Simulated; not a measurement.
**LiRh: convergence with n extra bands**

Input of the first run (n extra bands 1); the others differ in this setting and in those tied to it:

Contents of input.yaml:

```yaml
crystal:
  lattice:
    - [2.6523004602, 0.0, 0.0]
    - [-1.3261502301, 2.296959577, 0.0]
    - [0.0, 0.0, 4.32660441]
  atoms:
    - { symbol: Rh, position: [0.6666666667, 0.3333333333, 0.0] }
    - { symbol: Li, position: [0.0, 0.0, 0.5] }
hamiltonian:
  xc: r2scan
  pseudopotentials: { kind: paw, level: accurate }
kpoints:
  mp_grid: { grid: [10, 10, 5] }
scf:
  occupations: { method: cold, width: 0.1 }
  n_extra_bands: 1
output:
  forces: true
  stress: true
  eigenvalues: true
```

Potentials or basis: built-in PAW earlier set.

The run is started by

```console
$ dft run input.yaml --threads 2 --pin off --max-ram 5632MiB --backend cpu --events-out ev --progress --plain --runs-dir out
```

The cell comes from a database or a generator and needn't be the stable form of this composition.

Hardware: 2 threads of Intel(R) Xeon(R) Processor @ 2.50GHz (Skylake/Cascade Lake), with other jobs on the host.

| n extra bands | energy less the tightest run, at zero smearing (meV/atom) | SCF cycles | CPU time (s) | peak memory (GiB) |
| --- | --- | --- | --- | --- |
| 1 | 0.00 | 9 | 14 | 0.54 |
| 2 | 0.00 | 9 | 12 | 0.54 |
| 4 | 0.00 | 9 | 14 | 0.54 |
| 8 | 0.00 | 9 | 15 | 0.53 |
| 16 | 0.00 | 9 | 18 | 0.54 |
| 32 | 0.00 | 9 | 24 | 0.56 |

Against the tightest run, the energy stays within 1 meV/atom from 1 on. The tightest run that finished is the yardstick and may itself not be fully converged.
